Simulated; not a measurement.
**BaTe: how the settings move a single-point run**

Question: which choices in the input matter for BaTe?

Program: an electronic-structure code. Level of theory: reference: DFT, LDA, all-electron LAPW, scalar-relativistic; levels and slopes on a fine mesh, independent-particle optical spectra. These are calculated values, not measurements.

1 further run of the same task is left out (it didn't finish).

### 1 The system as given

Symmetry: Fm-3m, No. 225, cubic system. Conventional cell: a = 6.866 Å, b = 6.866 Å, c = 6.866 Å, α = 90.00°, β = 90.00°, γ = 90.00°. Ba (site symmetry m-3m) has 6 Te at 3.43 Å as nearest neighbours. Te (site symmetry m-3m) is surrounded by 6 Ba at 3.43 Å.

As a file:

```xyz
2
Lattice="0.0000 3.4331 3.4331 3.4331 0.0000 3.4331 3.4331 3.4331 0.0000" Properties=species:S:1:pos:R:3 pbc="T T T"
Ba    0.0000    0.0000    0.0000
Te    3.4331    3.4331    3.4331
```

### 2 Reference

Contents of input.yaml:

```yaml
crystal:
  lattice:
    - [0.0, 3.43314486344, 3.43314486344]
    - [3.43314486344, 0.0, 3.43314486344]
    - [3.43314486344, 3.43314486344, 0.0]
  atoms:
    - { symbol: Ba, position: [0.0, 0.0, 0.0] }
    - { symbol: Te, position: [0.5, 0.5, 0.5] }
kpoints:
  mp_grid: { grid: [6, 6, 6] }
scf:
  occupations: { method: fixed }
hamiltonian:
  xc: lda
  pseudopotentials: { kind: all_electron, lapw: { basis_error: 0.001 } }
output:
  forces: true
  stress: true
  eigenvalues: true
  eigenstates:
    nscf_kmesh: { grid: [10, 10, 10] }
    de_dk: true
    e_range: [-9, 11.36107717]
  optics:
    e_range: [0, 20]
    de: 0.2
    sigma: 0.2
    bands: { spectra_wanted_up_to: 20 }
    nscf_kmesh: { grid: [10, 10, 10] }
checkpoint:
  write: ck
  write_wavefunctions: false
```

On the command line:

```console
$ dft run input.yaml --threads 1 --pin off --max-ram 3072MiB --backend cpu --events-out ev --progress --plain --runs-dir out
```

Excerpt of the output:

```text
[...]
Basis set: ecut = 133.27879392002714 eV, 283 PW (Γ), exchange–correlation at level 2
[...]
k-points: 16 of 216
[...]
SCF iter   1: F=—  HF=-405938.036933 eV  |F-HF|=—  |Δ(HF+E_count)|=         —  Δρ=1.45e-2  dr2=4.29e-1  ethr=8.25e-4  ⟨swp⟩=2.4  Hψ=3238  notcnv=0
preconditioner: auto → none  [insulator: Δε(μ)=1.783 eV  Ē_g=11.992 eV  n_scr=14 (ndim 8)  ℏωp=15.4 eV  f_vac=0.011  ε∞_Penn≈2.7]
[...]
SCF iter   2: F=—  HF=-405937.917125 eV  |F-HF|=—  |Δ(HF+E_count)|=   1.20e-1  Δρ=4.07e-3  dr2=2.48e-2  ethr=4.77e-5  ⟨swp⟩=2.1  Hψ=2886  notcnv=0
[...]
SCF iter   8: F=—  HF=-405937.909634 eV  |F-HF|=—  |Δ(HF+E_count)|=   1.22e-9  Δρ=1.27e-7  dr2=1.42e-11  ethr=5.84e-12 (applied; sched 1.44e-12)  ⟨swp⟩=3.1  Hψ=1824  notcnv=0
SCF iter   9: F=-405937.909634 eV  HF=-405937.909634 eV  |F-HF|=1.75e-10  |Δ(HF+E_count)|=  4.66e-10  Δρ=1.62e-8  dr2=1.56e-13  ethr=5.49e-12 (applied; sched 1.00e-12)  ⟨swp⟩=2.0  Hψ=1744  notcnv=0
[...]
SCF converged after 9 iterations
Free energy (F): -405937.909634 eV
[...]
E sigma→0 (E₀):  -405937.909634 eV
Fermi energy:    9.013645 eV
[...]
  P = ⅓ Tr σ = 0.0118 GPa (0.118 kbar)
[...]
```

Run time: 39 s. Hardware: 1 thread of Arm Neoverse V2, shared host; peak memory 0.31 GiB.

### 3 Changed: mp_grid.grid [8, 8, 8], xc_grid 3

Changes to input.yaml since step 2:

```diff
@@ -9,3 +9,3 @@
 kpoints:
-  mp_grid: { grid: [6, 6, 6] }
+  mp_grid: { grid: [8, 8, 8] }
 scf:
@@ -32 +32,3 @@
   write_wavefunctions: false
+basis:
+  xc_grid: 3
```

On the command line:

```console
$ dft run input.yaml --threads 1 --pin off --max-ram 3072MiB --backend cpu --events-out ev --progress --plain --runs-dir out
```

Standard output:

```text
LAPW: plane waves up to 5.915 Å⁻¹, error target 1.0e-3 eV per atom; small_component_spin mean_spin; Te in spheres of 1.743 Å, 24 of its electrons in bands, Dirac shells []; Ba in spheres of 1.690 Å, 28 of its electrons in bands, Dirac shells [] (how accurate: hamiltonian.pseudopotentials.lapw.basis_error, Limitations)
Engine: dft
Pseudopotentials: kind: all_electron
Pseudopotential: Ba, LAPW, valence charge 28, lapw/all_electron/scalar/gaussian/Ba, Koelling and Harmon's equation, gaussian nucleus
Pseudopotential: Te, LAPW, valence charge 24, lapw/all_electron/scalar/gaussian/Te, Koelling and Harmon's equation, gaussian nucleus
Functional definition: SPW92
  exchange = slater_x
  correlation = pw_c
davidson cushion auto → on  (no smearing: the cushion is to keep the highest requested band from converging to the state above it; pin scf.eigensolver.cushion to override)
Crystal: 2 atoms, lattice volume = 80.929 Å³
Basis set: ecut = 133.27879392002714 eV, 283 PW (Γ), exchange–correlation at level 3
Bands: 32, of which v1, the nominal top of the filled ones, is band 26 counted from 1 (25 counted from 0)
Symmetry: 48 space group operations
Space group: Fm-3m (ITA 225), of the structure as read, at distance tolerance 4.3e-5 Å
k-points: 29 of 512
Non-local potential: Ba, projectors of the file, none
Non-local potential: Te, projectors of the file, none
Initial density: superposition of atomic densities (chi_scale 0.1, normalization cell, long waves kept (reshape's long-wave potential 0.00 eV rms))
Initial wavefunctions: plane waves of lowest kinetic energy (no species holds an atomic orbital)
Functional: x = slater, c = lda
iter 1 solved again at ethr=8.24e-4 eV; its pass at ethr=1.00e-1 eV (dr2=4.28e-1 eV) is discarded
SCF iter   1: F=—  HF=-405938.037279 eV  |F-HF|=—  |Δ(HF+E_count)|=         —  Δρ=1.45e-2  dr2=4.28e-1  ethr=8.24e-4  ⟨swp⟩=2.4  Hψ=5872  notcnv=0
preconditioner: auto → none  [insulator: Δε(μ)=1.783 eV  Ē_g=11.988 eV  n_scr=14 (ndim 8)  ℏωp=15.4 eV  f_vac=0.011  ε∞_Penn≈2.7]
iter 2 solved again at ethr=4.74e-5 eV; its pass at ethr=8.23e-4 eV (dr2=2.47e-2 eV) is discarded
SCF iter   2: F=—  HF=-405937.917820 eV  |F-HF|=—  |Δ(HF+E_count)|=   1.19e-1  Δρ=4.06e-3  dr2=2.46e-2  ethr=4.74e-5  ⟨swp⟩=2.0  Hψ=5230  notcnv=0
SCF iter   3: F=—  HF=-405937.911188 eV  |F-HF|=—  |Δ(HF+E_count)|=         —  Δρ=2.20e-3  dr2=9.15e-3  ethr=4.74e-5  ⟨swp⟩=3.0  Hψ=3274  notcnv=0
the basis was enlarged: its passes take 40.1 KiB over the memory plan, 1 of 1 planned eigensolver slots
SCF iter   4: F=—  HF=-405937.910293 eV  |F-HF|=—  |Δ(HF+E_count)|=   8.94e-4  Δρ=2.43e-4  dr2=7.26e-5  ethr=1.76e-5  ⟨swp⟩=2.1  Hψ=3164  notcnv=0
SCF iter   5: F=—  HF=-405937.910317 eV  |F-HF|=—  |Δ(HF+E_count)|=   2.37e-5  Δρ=3.76e-5  dr2=1.10e-6  ethr=1.40e-7  ⟨swp⟩=3.0  Hψ=3357  notcnv=0
SCF iter   6: F=—  HF=-405937.910318 eV  |F-HF|=—  |Δ(HF+E_count)|=   8.79e-7  Δρ=5.62e-6  dr2=2.13e-8  ethr=2.12e-9  ⟨swp⟩=3.0  Hψ=3391  notcnv=0
SCF iter   7: F=—  HF=-405937.910318 eV  |F-HF|=—  |Δ(HF+E_count)|=   3.96e-9  Δρ=1.13e-6  dr2=7.45e-10  ethr=4.10e-11  ⟨swp⟩=3.4  Hψ=3395  notcnv=0
SCF iter   8: F=—  HF=-405937.910318 eV  |F-HF|=—  |Δ(HF+E_count)|=   1.22e-9  Δρ=1.27e-7  dr2=1.41e-11  ethr=5.84e-12 (applied; sched 1.43e-12)  ⟨swp⟩=3.1  Hψ=3305  notcnv=0
SCF iter   9: F=-405937.910318 eV  HF=-405937.910318 eV  |F-HF|=2.33e-10  |Δ(HF+E_count)|=  5.82e-11  Δρ=1.62e-8  dr2=1.56e-13  ethr=5.49e-12 (applied; sched 1.00e-12)  ⟨swp⟩=2.0  Hψ=3161  notcnv=0
SCF 1 converged in 9 iterations: F = -405937.910318 eV  dr2 = 1.56e-13
NSCF: frozen V_eff on 47 k-points
the basis was enlarged: its passes take 3.2 MiB over the memory plan, 1 of 1 planned eigensolver slots
NSCF: frozen V_eff on 1 k-points
NSCF: frozen V_eff on 1 k-points
NSCF: frozen V_eff on 47 k-points
SCF converged after 9 iterations
Free energy (F): -405937.910318 eV
Harris-Foulkes:  -405937.910318 eV  (|F-HF|=2.33e-10)
Internal energy: -405937.910318 eV  (E = F + TS)
E sigma→0 (E₀):  -405937.910318 eV
Fermi energy:    9.012791 eV
--- Per-component energies (eV) ---
  E_band       = -3324.341289
  E_kinetic    = 430682.228821
  E_xc         = -9860.459619
  E_electrostatic = -826759.679520  (all electrons and nuclei)
  E_smearing   = -0.000000  (= −TS)
  E_closure    = 0.000000  (closes the sum)
  E_atoms      = -405928.242810  (free atoms, spherical and without spin; not in F)
  Σ components = -405937.910318   (vs F -405937.910318, Δ=0.00e0)
  Basis errors (estimates in eV, not in F): energy 3.7e-4 per atom: plane waves 3.4e-4 (1.9e-4 summed), levels above the bands 0.0e0, relativity 3.4e-9, radial functions 3.3e-5, core shells 2.9e-11; eigenvalues (radial functions only) 2.3e-6; not estimated: angular momenta, meshes, grids; target (lapw.basis_error) 1.0e-3; muffin-tin radii Te 1.743 Å, Ba 1.690 Å
--- Forces (eV/Å), atoms counted from 1 ---
  atom   1  Ba    -0.00000000     0.00000000    -0.00000000
  atom   2  Te     0.00000000    -0.00000000     0.00000000
  max |Σ_I F_I| component: 3.42e-30 eV/Å
--- Stress (GPa, compression-positive) ---
        0.005056       0.000000       0.000000
        0.000000       0.005056      -0.000000
        0.000000      -0.000000       0.005056
  P = ⅓ Tr σ = 0.0051 GPa (0.051 kbar)
--- Band table (eV; the first three rows and the last of 29) ---
  k-point 0: bands = ["-226.9074", "-164.2899", "-164.2899", "-164.2899", "-148.0242", "-98.2427", "-98.2427", "-98.2427", "-73.4249", "-73.4249", "-73.4249", "-73.4173", "-73.4173", "-25.8530", "-25.8530", "-25.8416", "-25.8416", "-25.8416", "-17.7737", "-2.8849", "-2.8849", "-2.8849", "-0.7024", "9.0128", "9.0128", "9.0128", "11.8890", "11.8890", "11.8890", "11.9912", "12.6277", "12.6277"]
  k-point 1: bands = ["-226.9074", "-164.2899", "-164.2899", "-164.2899", "-148.0242", "-98.2427", "-98.2427", "-98.2427", "-73.4249", "-73.4249", "-73.4249", "-73.4173", "-73.4173", "-25.8530", "-25.8530", "-25.8416", "-25.8416", "-25.8416", "-17.7709", "-2.9935", "-2.8868", "-2.8868", "-0.5481", "8.4629", "8.7629", "8.7629", "11.8968", "12.0911", "12.0911", "12.6964", "13.0905", "13.0905"]
  k-point 2: bands = ["-226.9074", "-164.2899", "-164.2899", "-164.2899", "-148.0242", "-98.2427", "-98.2427", "-98.2427", "-73.4249", "-73.4249", "-73.4249", "-73.4173", "-73.4173", "-25.8530", "-25.8530", "-25.8415", "-25.8415", "-25.8415", "-17.7644", "-3.2143", "-2.8913", "-2.8913", "-0.2102", "7.5611", "8.3022", "8.3022", "12.0509", "12.6306", "12.6306", "14.0186", "14.2123", "14.2123"]
  k-point 28: bands = ["-226.9074", "-164.2899", "-164.2899", "-164.2899", "-148.0242", "-98.2427", "-98.2427", "-98.2427", "-73.4249", "-73.4249", "-73.4249", "-73.4173", "-73.4173", "-25.8533", "-25.8529", "-25.8415", "-25.8415", "-25.8412", "-17.7482", "-3.1024", "-3.0783", "-3.0783", "-0.2038", "7.6613", "8.0895", "8.0895", "12.4570", "12.4570", "13.9880", "14.3697", "14.9789", "16.7482"]
--- Fermi surface from the table of eigenstates not read: on its mesh, or on one of the eight of every second point, the electrons fill whole bands (an insulator's do; a metal wants a denser output.eigenstates.nscf_kmesh) ---
```

Wall time 41 s (1 thread of Arm Neoverse V2, shared host); peak memory 0.31 GiB.

Changing the k-point mesh and numerical grids leaves the energy as it was (-0.3 meV/atom).

### 4 Side by side

| run | ending | energy change | pressure (GPa) | gap (eV) | force (eV/Å) | cycles | time |
| --- | --- | --- | --- | --- | --- | --- | --- |
| reference | converged | 0 | 0.0 | 1.36 | 0.00 | - | 39 s |
| 1: mp_grid.grid [8, 8, 8], xc_grid 3 | converged | -0.3 meV/atom | 0.0 | 1.36 | 0.00 | 9 | 41 s |

Residual by cycle in the longest SCF loop of each run; runs are numbered as in the table. The quantity is the density residual dr2, in eV.

| cycle | reference | run 1 |
| --- | --- | --- |
| 1 | 0.429 | 0.428 |
| 2 | 0.0248 | 0.0246 |
| 3 | 0.00914 | 0.00915 |
| 4 | 7.3e-5 | 7.3e-5 |
| 5 | 1.1e-6 | 1.1e-6 |
| 6 | 2.1e-8 | 2.1e-8 |
| 7 | 7.5e-10 | 7.5e-10 |
| 8 | 1.4e-11 | 1.4e-11 |
| 9 | 1.6e-13 | 1.6e-13 |

What this shows: Changing the k-point mesh and numerical grids hardly moves the energy: -0.3 meV/atom. The gap of the reference lacks spin-orbit coupling, though the cell holds Te and Ba.

The gaps are Kohn-Sham values of a semilocal functional, not quasiparticle or optical gaps. Such gaps usually fall short of the measured ones; spin-orbit coupling, left out here, narrows gaps with Te, so the two errors partly cancel.
